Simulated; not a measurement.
**C2H3IS: reading failed and doubtful runs**

4 inputs were typed for C2H3IS. Each is run as it stands; the log then has to tell whether the result can be used.

Program: an electronic-structure code, Gaussian basis. Level of theory: the settings change from run to run. These are calculated values, not measurements.

## 1. The molecule

The geometry comes from an earlier relaxation with PBE0-D4 in a triple-zeta def2 set; it is a stationary point, not always the lowest conformer. I takes a core potential in def2 sets; no spin-orbit term is included.

SMILES `C=C(S)I`, 7 atoms, charge 0, spin multiplicity 1.

Atoms are counted from 1 here; the program's logs count them from 0.

Bond lengths: C1–C2 1.326 Å, C1–H5 1.085 Å, C1–H6 1.081 Å, C2–S3 1.745 Å, C2–I4 2.092 Å, S3–H7 1.347 Å. Angles: C2–C1–H5 120.6°, C2–C1–H6 121.5°, H5–C1–H6 117.9°, C1–C2–S3 128.2°, C1–C2–I4 120.9°, S3–C2–I4 110.9°, C2–S3–H7 96.3°.

## 2. Try 1

File in.yaml:

```yaml
crystal:
  periodic: [false, false, false]
  atoms:
    - {symbol: C, position_ang: [-0.102254, 0.926703, -0.249971]}
    - {symbol: C, position_ang: [-0.310107, -0.354442, -0.077915]}
    - {symbol: S, position_ang: [0.729962, -1.488311, 0.661312]}
    - {symbol: I, position_ang: [-2.121906, -1.239250, -0.660862]}
    - {symbol: H, position_ang: [0.878575, 1.366506, 0.091136]}
    - {symbol: H, position_ang: [-0.867054, 1.590065, -0.682082]}
    - {symbol: H, position_ang: [1.821996, -0.686760, 0.826635]}
basis:
  gaussian: {orbitals: ANO-RCC-VTZP, fitting: {mean_field: cc-pVTZ-jkfit}}
total_charge: 1
magnetization: {spin_polarized: false, initial_magnetization: 1}
hamiltonian: {xc: {name: wPBEh}}
output: {forces: true}
```

Launch:

```bash
$ dft run in.yaml --threads 2 --pin off --events-out ev --progress --plain --max-ram 4352MiB
```

Log:

```text
Functional definition: wPBEh
  name "wPBEh"
  cite "Heyd, Scuseria & Ernzerhof, J. Chem. Phys. 118, 8207 (2003) doi:10.1063/1.1564060"
  cite "Krukau, Vydrov, Izmaylov & Scuseria, J. Chem. Phys. 125, 224106 (2006) doi:10.1063/1.2404663"
  cite "Heyd & Scuseria, J. Chem. Phys. 120, 7274 (2004) doi:10.1063/1.1668634"
  cite "Ernzerhof & Perdew, J. Chem. Phys. 109, 3313 (1998) doi:10.1063/1.476928"
  cite "Perdew, Burke & Ernzerhof, Phys. Rev. Lett. 77, 3865 (1996) doi:10.1103/PhysRevLett.77.3865"
  parent pbe
  parameter a = 0.25
  parameter omega = 0.11/bohr
  exchange = wpbe_x - a*pbe_x_sr(omega) + a*exact_x_sr(omega)
  correlation = pbe_c
Error: <dir> the basis set cc-pVTZ-JKFIT has no functions for I
```

It took 0.15 s on 2 threads of Arm Neoverse V2, shared host.

Diagnosis: Refused before any calculation. The fitting set named has no entry for an element of this molecule. Cure: leave the fitting key out, or name a set that covers all elements and suits the basis. The input also asks for charge 1 and multiplicity 2, not those of the species named; set them back first. Its coordinates are also moved off the relaxed structure.

## 3. Try 2

File in.yaml:

```yaml
crystal:
  periodic: [true, true, true]
  atoms:
    - {symbol: C, position_ang: [-0.087627, 0.922883, -0.221712]}
    - {symbol: C, position_ang: [-0.304995, -0.375913, -0.068966]}
    - {symbol: S, position_ang: [0.766415, -1.578099, 0.604011]}
    - {symbol: I, position_ang: [-2.114924, -1.239420, -0.663096]}
    - {symbol: H, position_ang: [0.853133, 1.365820, 0.088216]}
    - {symbol: H, position_ang: [-0.834288, 1.573578, -0.655608]}
    - {symbol: H, position_ang: [1.783586, -0.736951, 0.871355]}
basis:
  gaussian: {orbitals: def2-SVPD, nuclear_model: gaussian}
hamiltonian: {xc: {name: HSE06}}
```

The command is unchanged.

Log:

```text
Error: YAML parse error: error: line 2 column 3: crystal: missing field `lattice` (a structure is typed as `lattice` and `atoms`, a molecule's as `atoms` in Å alone, or read from a run's directory, `checkpoint`)
 --> <input>:2:3
  |
1 | crystal:
2 |   periodic: [true, true, true]
  |   ^ crystal: missing field `lattice` (a structure is typed as `lattice` and `atoms`, a molecule's as `atoms` in Å alone, or read from a run's directory, `checkpoint`)
3 |   atoms:
4 |     - {symbol: C, position_ang: [-0.087627, 0.922883, -0.221712]}
  |
```

It took 0.05 s on 2 threads of Arm Neoverse V2, shared host.

Diagnosis: The program refused the input. The molecule is marked periodic without a cell. To mend it, set periodic to false, or give a lattice.

## 4. Try 3

File in.yaml:

```yaml
crystal:
  periodic: [false, false, false]
  atoms:
    - {symbol: C, position_ang: [-0.367271, 1.849449, -0.739002]}
    - {symbol: C, position_ang: [-0.384548, -0.596036, 0.302067]}
    - {symbol: S, position_ang: [1.728007, -3.597532, 1.303305]}
    - {symbol: I, position_ang: [-5.060007, -3.356943, -1.323985]}
    - {symbol: H, position_ang: [2.030934, 3.506305, 0.062858]}
    - {symbol: H, position_ang: [-1.679809, 3.692124, -2.253086]}
    - {symbol: H, position_ang: [4.140544, -1.728094, 2.297457]}
basis:
  gaussian: {orbitals: STO-3G}
hamiltonian: {xc: {name: B3LYP5}}
output: {forces: true}
```

Launched as before.

Log (excerpt; [...] marks lines left out):

```text
Functional definition: B3LYP5
  name "B3LYP5"
  cite "Stephens, Devlin, Chabalowski & Frisch, J. Phys. Chem. 98, 11623 (1994) doi:10.1021/j100096a001"
  cite "Becke, Phys. Rev. A 38, 3098 (1988) doi:10.1103/PhysRevA.38.3098"
  cite "Lee, Yang & Parr, Phys. Rev. B 37, 785 (1988) doi:10.1103/PhysRevB.37.785"
  cite "Vosko, Wilk & Nusair, Can. J. Phys. 58, 1200 (1980) doi:10.1139/p80-159"
[...]
523 factors; integrals over basis functions are off by at most 2.6e-5 eV
[...]
mean field -199240.02114533 eV, -7321.9357273539 hartree, gradient 6.5e-10 eV, S^2 0.000000; 10 other end points of the search recorded, 0 dependent functions left out
[...]
reference -199240.02146407 eV, -7321.9357390674 hartree; 42, 42 occupied and 7, 7 virtual orbitals, 523 factors
Total energy: -199240.02146407 eV, -7321.9357390674 hartree
Atom 0 at    -0.367271     1.849449    -0.739002 Å, force     0.429249    -0.962337     0.661893 eV/Å
Atom 1 at    -0.384548    -0.596036     0.302067 Å, force     0.137922     2.305503    -1.020854 eV/Å
Atom 2 at     1.728007    -3.597532     1.303305 Å, force     0.825860     1.389120     0.261084 eV/Å
Atom 3 at    -5.060007    -3.356943    -1.323985 Å, force     0.043267     0.031226     0.010176 eV/Å
Atom 4 at     2.030934     3.506305     0.062858 Å, force    -0.958799    -0.693586    -0.294371 eV/Å
Atom 5 at    -1.679809     3.692124    -2.253086 Å, force     0.663188    -1.189492     0.853029 eV/Å
Atom 6 at     4.140544    -1.728094     2.297457 Å, force    -1.140688    -0.880434    -0.470957 eV/Å
Dipole moment:     0.998775     0.566999     0.293495 e Å
```

Run time: 26 s. Hardware: 2 threads of Arm Neoverse V2, shared host.

Diagnosis: The run converged, but a converged run isn't a right one. The geometry is stretched to more than twice its size. Its coordinates are also moved off the relaxed structure. Its energy is no property of the relaxed molecule. To mend it, use the relaxed coordinates.

## 5. Try 4

File in.yaml:

```yaml
crystal:
  periodic: [false, false, false]
  atoms:
    - {symbol: C, position_ang: [-0.087627, 0.922883, -0.221712]}
    - {symbol: C, position_ang: [-0.304995, -0.375913, -0.068966]}
    - {symbol: S, position_ang: [0.766415, -1.578099, 0.604011]}
    - {symbol: I, position_ang: [-2.114924, -1.239420, -0.663096]}
    - {symbol: H, position_ang: [0.853133, 1.365820, 0.088216]}
    - {symbol: H, position_ang: [-0.834288, 1.573578, -0.655608]}
    - {symbol: H, position_ang: [1.783586, -0.736951, 0.871355]}
basis:
  gaussian: {orbitals: x2c-TZVPPall}
magnetization: {spin_polarized: true, initial_magnetization: 1}
hamiltonian: {xc: {name: r2SCANh}}
output: {forces: true}
```

The command is unchanged.

Log:

```text
Error: a molecule whose nuclei and cores have a total charge of 84 cannot have a net charge of 0 together with 1 unpaired electrons
```

Run time: 0.05 s. Hardware: 2 threads of Arm Neoverse V2, shared host.

Diagnosis: Refused before any calculation. The number of unpaired electrons doesn't fit the electron count. Fix: make charge and initial_magnetization agree: an even electron count takes an even number of unpaired electrons.

## 6. Summary

| try | level | ended | cause | time |
| --- | --- | --- | --- | --- |
| 1 | wPBEh/ANO-RCC-VTZP | refused | the fitting set named has no entry for an element of this molecule | 0.15 s |
| 2 | HSE06/def2-SVPD | refused | the molecule is marked periodic without a cell | 0.05 s |
| 3 | B3LYP5/STO-3G | converged | the geometry is stretched to more than twice its size | 26 s |
| 4 | r2SCANh/x2c-TZVPPall | refused | the number of unpaired electrons doesn't fit the electron count | 0.05 s |

3 refused, 1 converged. A refusal costs next to no computing time. The dangerous case is the input that converges on a wrong geometry, charge, spin, basis or grid: often only a look at the input shows it.
